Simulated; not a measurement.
# Rb2O3: from the listed structure to its properties, part 2 of 4

The task, for Rb2O3: relax cell and atoms and see whether it has a gap, which orbitals make up the states near it and how charge is shared.

DFT PBEsol, scalar-relativistic, plane waves, PAW. Earlier steps stand in the parts before.

## Step 3: A loose first relaxation

Edit input.yaml of step 2 so:

```diff
@@ -38 +38,6 @@
   eigenvalues: true
+relax:
+  adjacent_minimum: "off"
+  f_tol: 0.05
+  max_steps: 80
+  cell: { stress_tol: 0.5 }
```

Launch:

```
$ dft run input.yaml --threads 8 --pin off --max-ram 22528MiB --backend cpu --events-out ev --progress --plain --runs-dir out
```

The log of the run:

```text
Warning: RAYON_NUM_THREADS=8 ignored (pool sized by the plan → 8); use --threads N
Engine: dft, x86_64-unknown-linux-gnu
Pseudopotentials: kind: paw
Pseudopotential: Rb, paw, valence charge 9, recommended cutoff 420 eV (normal), Rb.paw
Pseudopotential: O, paw, valence charge 6, recommended cutoff 420 eV (normal), O.paw
Functional definition: PBEsol
  exchange = pbesol_x
  correlation = pbesol_c
Crystal: 20 atoms, lattice volume = 400.675 Å³
Basis set: ecut = 420 eV, 7803 PW (Γ), exchange–correlation on 108×108×108 points (8 copies of the dense FFT grid, shifted against one another)
Bands: 92, of which v1, the nominal top of the filled ones, is band 72 counted from 1 (71 counted from 0)
Symmetry: 24 space group operations
Space group: I-43d (ITA 220), of the structure as read, at distance tolerance 7.4e-5 Å
k-points: 8 of 64 (time reversal used)
Non-local potential: Rb, projectors of the file, l = 0: 3, l = 1: 2, l = 2: 2
Non-local potential: O, projectors of the file, l = 0: 2, l = 1: 2, l = 2: 1
PAW form: soft (Blöchl's): semilocal exchange-correlation on the pseudo side does not see the compensation charge
PAW frozen core: Rb, regenerated for the run's functional, and the local potential with it (the file was generated under x = pbe(κ = 0.804, μ = 0.2195149727645171), c = pbe(β = 0.06672455060314922))
PAW frozen core: O, regenerated for the run's functional, and the local potential with it (the file was generated under x = pbe(κ = 0.804, μ = 0.2195149727645171), c = pbe(β = 0.06672455060314922))
PAW one-centre angular grid: Rb, 110 points (default); XC on 64 Gauss nodes
PAW one-centre angular grid: O, 110 points (default); XC on 64 Gauss nodes
Initial density: superposition of atomic densities (neutral atoms: chi_scale 0, normalization atom), corrected by the library's trained network
Initial wavefunctions: pseudopotential atomic-orbital guess
Functional: x = pbesol(κ = 0.804, μ = 0.12345679012345678), c = pbesol(β = 0.046)
SCF iter   1: F=—  HF=-32453.803412 eV  |F-HF|=—  |Δ(HF+E_count)|=         —  Δρ=1.36e-2  dr2=7.07e-1  ethr=1.77e-3  ⟨swp⟩=6.1  Hψ=3190  notcnv=0  defer=83
preconditioner: auto → LDOS  [metal: Δε(μ)=0.013 eV  Ē_g=12.429 eV  σ=0.100 eV  W_gap=0.07  n_scr=78 (ndim 8)  ℏωp=20.0 eV  f_vac=0.062  D(μ)=59.14/eV (n_scr^D=958)  β→1.0]
SCF iter   2: F=—  HF=-32453.669059 eV  |F-HF|=—  |Δ(HF+E_count)|=   1.34e-1  Δρ=6.52e-3  dr2=2.58e-1  ethr=4.91e-4  ⟨swp⟩=2.0  Hψ=911  notcnv=0  defer=92
SCF iter   3: F=—  HF=-32453.634144 eV  |F-HF|=—  |Δ(HF+E_count)|=   3.49e-2  Δρ=3.73e-3  dr2=5.97e-2  ethr=1.79e-4  ⟨swp⟩=2.0  Hψ=792  notcnv=0  defer=92
SCF iter   4: F=—  HF=-32453.627653 eV  |F-HF|=—  |Δ(HF+E_count)|=   6.49e-3  Δρ=8.13e-4  dr2=2.66e-3  ethr=4.15e-5  ⟨swp⟩=2.0  Hψ=1124  notcnv=0  defer=92
SCF iter   5: F=—  HF=-32453.627837 eV  |F-HF|=—  |Δ(HF+E_count)|=   1.84e-4  Δρ=1.78e-4  dr2=1.53e-4  ethr=1.84e-6  ⟨swp⟩=2.1  Hψ=1125  notcnv=0  defer=92
SCF iter   6: F=—  HF=-32453.627950 eV  |F-HF|=—  |Δ(HF+E_count)|=   1.13e-4  Δρ=4.92e-5  dr2=9.84e-6  ethr=1.06e-7  ⟨swp⟩=2.0  Hψ=1076  notcnv=0  defer=92
SCF iter   7: F=—  HF=-32453.627798 eV  |F-HF|=—  |Δ(HF+E_count)|=   1.53e-4  Δρ=1.23e-5  dr2=8.19e-7  ethr=6.83e-9  ⟨swp⟩=2.0  Hψ=1216  notcnv=0  defer=92
SCF iter   8: F=-32453.627799 eV  HF=-32453.627799 eV  |F-HF|=1.25e-8  |Δ(HF+E_count)|=   1.01e-6  Δρ=4.01e-6  dr2=7.22e-8  ethr=6.94e-11  ⟨swp⟩=15.9  Hψ=4691  notcnv=0
SCF 1 converged in 8 iterations: F = -32453.627799 eV  dr2 = 7.22e-8
relax step   1: F+E_penalty+E_count = -32453.62779856 eV  Δ(F+E_penalty+E_count) = +0.000e0 eV  max|allowed force component| = 2.663e0 eV/Å  Δτ_max = 0.0000 Å  P = +1.185 GPa  Ω = 400.675 Å³  (8 SCF iters, dr2 threshold 1.00e-7 eV, accepted)
Crystal: 20 atoms, lattice volume = 362.534 Å³
Basis set: ecut = 420 eV, 7011 PW (Γ), exchange–correlation on 108×108×108 points (8 copies of the dense FFT grid, shifted against one another)
Initial density: handed on by an earlier stage of this run
Initial wavefunctions: those handed on with the density
iter 1 solved again at ethr=3.55e-4 eV; its pass at ethr=3.10e-3 eV (dr2=5.11e-1 eV) is discarded
SCF iter   1: F=—  HF=-32454.242630 eV  |F-HF|=—  |Δ(HF+E_count)|=         —  Δρ=1.61e-2  dr2=5.14e-1  ethr=3.55e-4  ⟨swp⟩=3.1  Hψ=3232  notcnv=0
preconditioner: auto → LDOS  [metal: Δε(μ)=0.009 eV  Ē_g=12.593 eV  σ=0.100 eV  W_gap=0.05  n_scr=78 (ndim 8)  ℏωp=21.0 eV  f_vac=0.033  D(μ)=51.67/eV (n_scr^D=790)  β→1.0]
SCF iter   2: F=—  HF=-32454.124465 eV  |F-HF|=—  |Δ(HF+E_count)|=   1.18e-1  Δρ=4.92e-3  dr2=8.90e-2  ethr=3.55e-4  ⟨swp⟩=3.5  Hψ=1520  notcnv=0
SCF iter   3: F=—  HF=-32454.116986 eV  |F-HF|=—  |Δ(HF+E_count)|=   7.48e-3  Δρ=3.36e-3  dr2=5.03e-2  ethr=6.18e-5  ⟨swp⟩=2.0  Hψ=1024  notcnv=0
SCF iter   4: F=—  HF=-32454.107472 eV  |F-HF|=—  |Δ(HF+E_count)|=   9.51e-3  Δρ=1.41e-3  dr2=8.03e-3  ethr=3.49e-5  ⟨swp⟩=2.0  Hψ=922  notcnv=0
SCF iter   5: F=—  HF=-32454.106336 eV  |F-HF|=—  |Δ(HF+E_count)|=   1.14e-3  Δρ=2.10e-4  dr2=1.43e-4  ethr=5.58e-6  ⟨swp⟩=2.0  Hψ=1216  notcnv=0
SCF iter   6: F=—  HF=-32454.106288 eV  |F-HF|=—  |Δ(HF+E_count)|=   4.77e-5  Δρ=5.25e-5  dr2=1.40e-5  ethr=9.91e-8  ⟨swp⟩=2.1  Hψ=1174  notcnv=0
SCF iter   7: F=-32454.106303 eV  HF=-32454.106303 eV  |F-HF|=3.02e-7  |Δ(HF+E_count)|=   1.55e-5  Δρ=2.40e-5  dr2=2.00e-6  ethr=1.39e-9  ⟨swp⟩=11.5  Hψ=4415  notcnv=0
SCF 2 converged in 7 iterations: F = -32454.106303 eV  dr2 = 2.00e-6
relax step   2: F+E_penalty+E_count = -32454.10630320 eV  Δ(F+E_penalty+E_count) = -4.785e-1 eV  max|allowed force component| = 1.124e0 eV/Å  Δτ_max = 0.0385 Å  P = +3.055 GPa  Ω = 362.534 Å³  energy of the carried Pulay correction = +1.009e-1 eV  (7 SCF iters, dr2 threshold 2.00e-6 eV, accepted)
Crystal: 20 atoms, lattice volume = 380.371 Å³
Basis set: ecut = 420 eV, 7419 PW (Γ), exchange–correlation on 108×108×108 points (8 copies of the dense FFT grid, shifted against one another)
iter 1 solved again at ethr=4.98e-5 eV; its pass at ethr=3.10e-3 eV (dr2=7.17e-2 eV) is discarded
SCF iter   1: F=—  HF=-32454.275072 eV  |F-HF|=—  |Δ(HF+E_count)|=         —  Δρ=3.83e-3  dr2=7.30e-2  ethr=4.98e-5  ⟨swp⟩=2.5  Hψ=3267  notcnv=0
preconditioner: auto → LDOS  [metal: Δε(μ)=0.004 eV  Ē_g=12.520 eV  σ=0.100 eV  W_gap=0.02  n_scr=78 (ndim 8)  ℏωp=20.5 eV  f_vac=0.045  D(μ)=57.10/eV (n_scr^D=934)  β→1.0]
SCF iter   2: F=—  HF=-32454.255127 eV  |F-HF|=—  |Δ(HF+E_count)|=   1.99e-2  Δρ=2.72e-3  dr2=1.89e-2  ethr=4.98e-5  ⟨swp⟩=2.0  Hψ=1358  notcnv=0
SCF iter   3: F=—  HF=-32454.251041 eV  |F-HF|=—  |Δ(HF+E_count)|=   4.09e-3  Δρ=1.12e-3  dr2=6.85e-3  ethr=1.31e-5  ⟨swp⟩=2.0  Hψ=1211  notcnv=0
SCF iter   4: F=—  HF=-32454.250225 eV  |F-HF|=—  |Δ(HF+E_count)|=   8.16e-4  Δρ=5.44e-4  dr2=1.88e-3  ethr=4.75e-6  ⟨swp⟩=2.2  Hψ=980  notcnv=0
SCF iter   5: F=—  HF=-32454.249608 eV  |F-HF|=—  |Δ(HF+E_count)|=   6.17e-4  Δρ=1.61e-4  dr2=1.24e-4  ethr=1.31e-6  ⟨swp⟩=2.0  Hψ=951  notcnv=0
SCF iter   6: F=—  HF=-32454.249583 eV  |F-HF|=—  |Δ(HF+E_count)|=   2.50e-5  Δρ=3.50e-5  dr2=5.53e-6  ethr=8.58e-8  ⟨swp⟩=2.0  Hψ=1168  notcnv=0
SCF iter   7: F=-32454.249585 eV  HF=-32454.249584 eV  |F-HF|=2.46e-7  |Δ(HF+E_count)|=   1.06e-6  Δρ=6.60e-6  dr2=2.07e-7  ethr=1.39e-9  ⟨swp⟩=10.2  Hψ=3789  notcnv=0
SCF 3 converged in 7 iterations: F = -32454.249585 eV  dr2 = 2.07e-7
relax step   3: F+E_penalty+E_count = -32454.24958460 eV  Δ(F+E_penalty+E_count) = -1.433e-1 eV  max|allowed force component| = 4.691e-1 eV/Å  Δτ_max = 0.0035 Å  P = +0.661 GPa  Ω = 380.371 Å³  energy of the carried Pulay correction = +5.248e-2 eV  (7 SCF iters, dr2 threshold 2.00e-6 eV, accepted)
[... 9 lines left out ...]
relax step   4: F+E_penalty+E_count = -32454.26295112 eV  Δ(F+E_penalty+E_count) = -1.337e-2 eV  max|allowed force component| = 7.015e-2 eV/Å  Δτ_max = 0.0045 Å  P = +0.051 GPa  Ω = 382.719 Å³  energy of the carried Pulay correction = +4.628e-2 eV  (5 SCF iters, dr2 threshold 2.00e-6 eV, accepted)
[... 9 lines left out ...]
relax step   5: F+E_penalty+E_count = -32454.26435374 eV  Δ(F+E_penalty+E_count) = -1.403e-3 eV  max|allowed force component| = 1.009e-3 eV/Å  Δτ_max = 0.0030 Å  P = -0.004 GPa  Ω = 382.381 Å³  energy of the carried Pulay correction = +4.717e-2 eV  (5 SCF iters, dr2 threshold 3.08e-7 eV, accepted)
Initial wavefunctions: pseudopotential atomic-orbital guess (no wavefunctions were taken with the density)
iter 1 solved again at ethr=3.86e-8 eV; its pass at ethr=3.10e-3 eV (dr2=5.55e-5 eV) is discarded
SCF iter   1: F=—  HF=-32454.228418 eV  |F-HF|=—  |Δ(HF+E_count)|=         —  Δρ=2.71e-4  dr2=4.17e-5  ethr=3.86e-8  ⟨swp⟩=4.2  Hψ=5648  notcnv=0
preconditioner: auto → LDOS  [metal: Δε(μ)=0.005 eV  Ē_g=12.442 eV  σ=0.100 eV  W_gap=0.03  n_scr=78 (ndim 8)  ℏωp=20.5 eV  f_vac=0.045  D(μ)=57.53/eV (n_scr^D=934)  β→1.0]
SCF iter   2: F=—  HF=-32454.228476 eV  |F-HF|=—  |Δ(HF+E_count)|=   5.84e-5  Δρ=6.32e-5  dr2=6.68e-6  ethr=2.90e-8  ⟨swp⟩=2.0  Hψ=1264  notcnv=0
SCF iter   3: F=—  HF=-32454.228306 eV  |F-HF|=—  |Δ(HF+E_count)|=   1.70e-4  Δρ=8.81e-6  dr2=2.19e-7  ethr=4.64e-9  ⟨swp⟩=2.0  Hψ=1226  notcnv=0
SCF iter   4: F=—  HF=-32454.228306 eV  |F-HF|=—  |Δ(HF+E_count)|=   1.15e-8  Δρ=4.53e-6  dr2=9.13e-8  ethr=1.39e-11  ⟨swp⟩=9.5  Hψ=3428  notcnv=0
SCF iter   5: F=—  HF=-32454.228306 eV  |F-HF|=—  |Δ(HF+E_count)|=   1.41e-8  Δρ=2.53e-6  dr2=2.80e-8  ethr=6.34e-11  ⟨swp⟩=2.9  Hψ=1179  notcnv=0
SCF iter   6: F=-32454.228306 eV  HF=-32454.228306 eV  |F-HF|=8.44e-10  |Δ(HF+E_count)|=   5.94e-9  Δρ=7.27e-7  dr2=2.42e-9  ethr=1.39e-11  ⟨swp⟩=4.0  Hψ=2151  notcnv=0
SCF 6 converged in 6 iterations: F = -32454.228306 eV  dr2 = 2.42e-9
relax step   6: F+E_penalty+E_count = -32454.22830627 eV  Δ(F+E_penalty+E_count) = +3.605e-2 eV  max|allowed force component| = 6.041e-4 eV/Å  Δτ_max = 0.0000 Å  P = -0.176 GPa  Ω = 382.381 Å³  stress off target by 1.76e-1 GPa  SCF on the basis re-selected at this cell (its energy is not comparable with the rows above)  (6 SCF iters)
basis re-selected at this cell: Δ(F+E_penalty+E_count) = +3.605e-2 eV, ΔP = -0.172 GPa vs the last step (what re-selecting the basis moved, of the pressure what is left beyond the Pulay correction that the steps carried, after the strain that the cell walked since its last selection, with what the two solves' SCF thresholds leave and, on support functions, any second-order correction that the steps lacked; it is no measure of the basis error at this ecutwfc). This SCF's stress stands 1.76e-1 GPa from its target on what of the cell is left free (relax.cell.stress_tol is 5.00e-1 GPa) and its largest allowed force component is 6.04e-4 eV/Å (relax.f_tol is 5.00e-2 eV/Å): within both
SCF converged after 6 iterations
Free energy (F): -32454.228306 eV
Harris-Foulkes:  -32454.228306 eV  (|F-HF|=8.44e-10)
Internal energy: -32453.940644 eV  (E = F + TS)
E sigma→0 (E₀):  -32454.084475 eV
Entropy (-TS):   -0.287662 eV (-14.383 meV/atom)
Fermi energy:    5.306195 eV
--- Per-component energies (eV) ---
  E_band       = -753.795797
  E_kinetic    = 3622.493614
  E_local      = -8876.250986  (includes V_loc(G=0)·N_el)
  E_nonlocal   = 1981.146606
  E_hartree    = 2722.929693
  E_xc         = -1904.053122
  E_vxc        = -2205.886870  (∫ρ·V_xc dr)
  E_paw        = -22372.195177  (= ΣΔE_a)
  E_vpaw       = -721.181908  (= ΣTr[D̂ρ^β])
  E_aug_tail   = 0.027687  (compensation charges beyond the density's cutoff)
  E_ewald      = -7629.451780
  E_core_change = 1.412821  (= ΣΔE_core)
  E_smearing   = -0.287662  (= −TS)
  E_closure    = 0.000000  (closes the sum)
  Σ components = -32454.228306   (vs F -32454.228306, Δ=0.00e0)
--- Forces (eV/Å), atoms counted from 1 ---
  atom   1  Rb     0.00030619     0.00030619     0.00030619
  atom   2  Rb     0.00030619    -0.00030619    -0.00030619
  atom   3  Rb    -0.00030619    -0.00030619     0.00030619
  atom   4  Rb    -0.00030619     0.00030619    -0.00030619
  atom   5  Rb     0.00030619    -0.00030619    -0.00030619
  atom   6  Rb     0.00030619     0.00030619     0.00030619
  atom   7  Rb    -0.00030619     0.00030619    -0.00030619
  atom   8  Rb    -0.00030619    -0.00030619     0.00030619
  atom   9  O     -0.00060408     0.00000000    -0.00000000
  atom  10  O      0.00000000     0.00060408     0.00000000
  atom  11  O      0.00060408    -0.00000000    -0.00000000
  atom  12  O     -0.00000000    -0.00060408     0.00000000
  atom  13  O      0.00000000    -0.00060408    -0.00000000
  atom  14  O     -0.00000000    -0.00000000     0.00060408
  atom  15  O      0.00000000     0.00060408    -0.00000000
  atom  16  O     -0.00000000     0.00000000    -0.00060408
  atom  17  O     -0.00060408     0.00000000    -0.00000000
  atom  18  O      0.00000000    -0.00000000    -0.00060408
  atom  19  O      0.00060408    -0.00000000     0.00000000
  atom  20  O     -0.00000000     0.00000000     0.00060408
  max |Σ_I F_I| component: 8.02e-18 eV/Å
--- Stress (GPa, compression-positive) ---
       -0.175980       0.000000      -0.000000
       -0.000000      -0.175980       0.000000
        0.000000       0.000000      -0.175980
  P = ⅓ Tr σ = -0.1760 GPa (-1.760 kbar)
--- Band table (eV; the first three rows and the last of 8) ---
  k-point 0: bands = ["-20.7387", "-20.6072", "-20.6012", "-20.6012", "-20.6012", "-20.5870", "-20.5870", "-20.5870", "-16.8382", "-16.8382", "-16.8382", "-16.8278", "-16.8278", "-16.7738", "-9.0163", "-8.7171", "-8.7171", "-8.6694", "-8.6694", "-8.6694", "-5.2309", "-5.2309", "-5.2309", "-5.0420", "-5.0420", "-5.0420", "-4.9955", "-4.9955", "-4.8807", "-4.8807", "-4.8304", "-4.8304", "-4.8304", "-4.6492", "-4.6492", "-4.6492", "-4.5536", "-4.5485", "-4.5485", "-4.5485", "-4.5263", "-4.5263", "-4.5263", "-4.5154", "-0.8513", "-0.5868", "-0.5868", "-0.4313", "-0.4313", "-0.4313", "0.6611", "0.6611", "0.6611", "0.6663", "0.6663", "0.6663", "0.7571", "0.7571", "0.7571", "0.8133", "0.8133", "0.8133", "4.8494", "4.8494", "4.8494", "5.2547", "5.2547", "5.2547", "5.2587", "5.2587", "5.2587", "5.3113", "5.3113", "5.3113", "8.7240", "10.0618", "10.0618", "10.0618", "10.3270", "10.3270", "10.5185", "10.6158", "10.6158", "10.6158", "11.0068", "11.0068", "11.9066", "11.9066", "11.9814", "11.9814", "11.9814", "12.0511"]
  k-point 1: bands = ["-20.7194", "-20.6247", "-20.6125", "-20.6098", "-20.5987", "-20.5875", "-20.5797", "-20.5795", "-16.8373", "-16.8365", "-16.8329", "-16.8251", "-16.8245", "-16.7859", "-8.9595", "-8.7337", "-8.7157", "-8.6938", "-8.6832", "-8.6815", "-5.2431", "-5.1976", "-5.1908", "-5.1813", "-5.0551", "-5.0332", "-5.0231", "-4.9837", "-4.8809", "-4.8493", "-4.8470", "-4.8069", "-4.7379", "-4.6895", "-4.6657", "-4.6494", "-4.6231", "-4.5465", "-4.5460", "-4.5308", "-4.5143", "-4.5123", "-4.4941", "-4.4715", "-0.8011", "-0.6024", "-0.5845", "-0.4709", "-0.4510", "-0.4353", "0.5326", "0.5364", "0.6707", "0.6708", "0.7163", "0.7266", "0.7422", "0.7714", "0.8048", "0.8114", "0.8345", "0.8461", "4.8729", "4.8950", "4.9352", "5.1741", "5.1806", "5.2091", "5.2341", "5.2664", "5.2742", "5.3060", "5.3172", "5.3174", "8.9384", "9.8703", "10.0579", "10.1619", "10.1900", "10.4947", "10.4992", "10.7885", "10.8213", "10.8295", "10.8482", "11.0114", "11.7993", "11.9514", "12.0721", "12.0751", "12.0998", "12.4351"]
  k-point 2: bands = ["-20.6725", "-20.6725", "-20.6163", "-20.6163", "-20.5927", "-20.5927", "-20.5750", "-20.5750", "-16.8351", "-16.8351", "-16.8237", "-16.8237", "-16.8115", "-16.8115", "-8.8304", "-8.8304", "-8.7099", "-8.7099", "-8.6980", "-8.6980", "-5.2702", "-5.2702", "-5.1418", "-5.1418", "-5.0474", "-5.0474", "-4.9713", "-4.9713", "-4.9292", "-4.9292", "-4.8011", "-4.8011", "-4.7347", "-4.7347", "-4.6320", "-4.6320", "-4.5891", "-4.5891", "-4.5471", "-4.5471", "-4.4916", "-4.4916", "-4.4668", "-4.4668", "-0.6576", "-0.6576", "-0.5605", "-0.5605", "-0.4715", "-0.4715", "0.5327", "0.5327", "0.6174", "0.6174", "0.6876", "0.6876", "0.7549", "0.7549", "0.8455", "0.8455", "0.8835", "0.8835", "4.9358", "4.9358", "5.0858", "5.0858", "5.1517", "5.1517", "5.1977", "5.1977", "5.2803", "5.2803", "5.3191", "5.3191", "9.4580", "9.4580", "10.1396", "10.1396", "10.3007", "10.3007", "10.6603", "10.6603", "10.8289", "10.8289", "11.1797", "11.1797", "11.8671", "11.8671", "12.0618", "12.0618", "12.2970", "12.2970"]
  k-point 7: bands = ["-20.6318", "-20.6318", "-20.6318", "-20.6318", "-20.6318", "-20.6318", "-20.5614", "-20.5614", "-16.8234", "-16.8234", "-16.8234", "-16.8234", "-16.8234", "-16.8234", "-8.7450", "-8.7450", "-8.7450", "-8.7450", "-8.7450", "-8.7450", "-5.1184", "-5.1184", "-5.1184", "-5.1184", "-5.1184", "-5.1184", "-4.8225", "-4.8225", "-4.7690", "-4.7690", "-4.7690", "-4.7690", "-4.7690", "-4.7690", "-4.6956", "-4.6956", "-4.6956", "-4.6956", "-4.6108", "-4.6108", "-4.6108", "-4.6108", "-4.6108", "-4.6108", "-0.5430", "-0.5430", "-0.5430", "-0.5430", "-0.5430", "-0.5430", "0.6963", "0.6963", "0.6963", "0.6963", "0.6963", "0.6963", "0.7106", "0.7106", "0.7106", "0.7106", "0.8573", "0.8573", "4.9649", "4.9649", "5.1953", "5.1953", "5.1953", "5.1953", "5.1953", "5.1953", "5.2427", "5.2427", "5.2427", "5.2427", "9.8360", "9.8360", "9.8360", "9.8360", "9.8360", "9.8360", "10.9916", "10.9916", "10.9916", "10.9916", "10.9916", "10.9916", "12.1017", "12.1017", "12.1017", "12.1017", "12.1017", "12.1017"]
--- Relaxed structure (5 steps of the walk, 5 accepted, 1 SCFs on fresh bases) ---
  F+E_penalty+E_count = -32454.22830627 eV   max|allowed force component| = 6.041e-4 eV/Å   (the final SCF, on the basis selected at the relaxed cell)
  cell:  # Å, volume = 382.3810 Å³
    - [-4.572412798940956, 4.572412798940956, 4.572412798940956]
    - [4.572412798940956, -4.572412798940956, 4.572412798940956]
    - [4.572412798940956, 4.572412798940956, -4.572412798940956]
  atoms:
    - { symbol: Rb, position: [0.8957858542634534, 0.8957858542634534, 0.8957858542634534] }
    - { symbol: Rb, position: [0.10421414573654678, 0.5000000000000001, 0.0] }
    - { symbol: Rb, position: [0.49999999999999994, 0.0, 0.6042141457365466] }
    - { symbol: Rb, position: [0.0, 0.10421414573654678, 0.5000000000000001] }
    - { symbol: Rb, position: [0.6042141457365466, 0.49999999999999994, 0.0] }
    - { symbol: Rb, position: [0.39578585426345325, 0.39578585426345325, 0.39578585426345325] }
    - { symbol: Rb, position: [0.0, 0.6042141457365466, 0.49999999999999994] }
    - { symbol: Rb, position: [0.5000000000000001, 0.0, 0.10421414573654678] }
    - { symbol: O, position: [0.25000000000000006, 0.20053099095946142, 0.9505309909594614] }
    - { symbol: O, position: [0.7994690090405385, 0.24999999999999994, 0.04946900904053847] }
    - { symbol: O, position: [0.75, 0.2994690090405386, 0.5494690090405385] }
    - { symbol: O, position: [0.7005309909594615, 0.75, 0.4505309909594615] }
    - { symbol: O, position: [0.9505309909594613, 0.24999999999999994, 0.20053099095946142] }
    - { symbol: O, position: [0.04946900904053847, 0.7994690090405385, 0.24999999999999994] }
    - { symbol: O, position: [0.5494690090405385, 0.75, 0.2994690090405385] }
    - { symbol: O, position: [0.4505309909594615, 0.7005309909594615, 0.75] }
    - { symbol: O, position: [0.75, 0.4505309909594615, 0.7005309909594615] }
    - { symbol: O, position: [0.20053099095946142, 0.9505309909594614, 0.25000000000000006] }
    - { symbol: O, position: [0.24999999999999994, 0.04946900904053847, 0.7994690090405385] }
    - { symbol: O, position: [0.2994690090405385, 0.5494690090405385, 0.75] }
```

Run time: 44 s. Hardware: 8 threads of Intel Xeon at 2.50GHz (Skylake/Cascade Lake), shared host; peak memory 1.4 GiB.

Relaxation path:

```
step  energy from step 1 (eV/cell)  largest force component (eV/Å)  pressure (GPa)  volume (Å³)
   1                        0.0000                          2.6630            1.19       400.68
   2                       -0.4785                          1.1239            3.05       362.53
   3                       -0.6218                          0.4691            0.66       380.37
   4                       -0.6352                          0.0701            0.05       382.72
   5                       -0.6366                          0.0010            0.00       382.38
   6                       -0.6005                          0.0006           -0.18       382.38
```

Step 1 is the start. Step 6 repeats the geometry before it on a plane-wave basis chosen anew for that cell, so its energy need not be comparable with the rows above.

Lengths and angles in the start's conventional setting:

|  | before | after | change |
| --- | --- | --- | --- |
| a (Å) | 9.288 | 9.145 | -1.5 % |
| b (Å) | 9.288 | 9.145 | -1.5 % |
| c (Å) | 9.288 | 9.145 | -1.5 % |
| volume (Å³/atom) | 20.03 | 19.12 | -4.6 % |
| shortest distance (Å) | 1.317 | 1.381 | +4.9 % |
| space group (0.01 Å) | I-43d | I-43d | same |

Forces and stress were held to the start's 24 operations: a distortion of lower symmetry was not tested.

(Continued in part 3 of 4.)
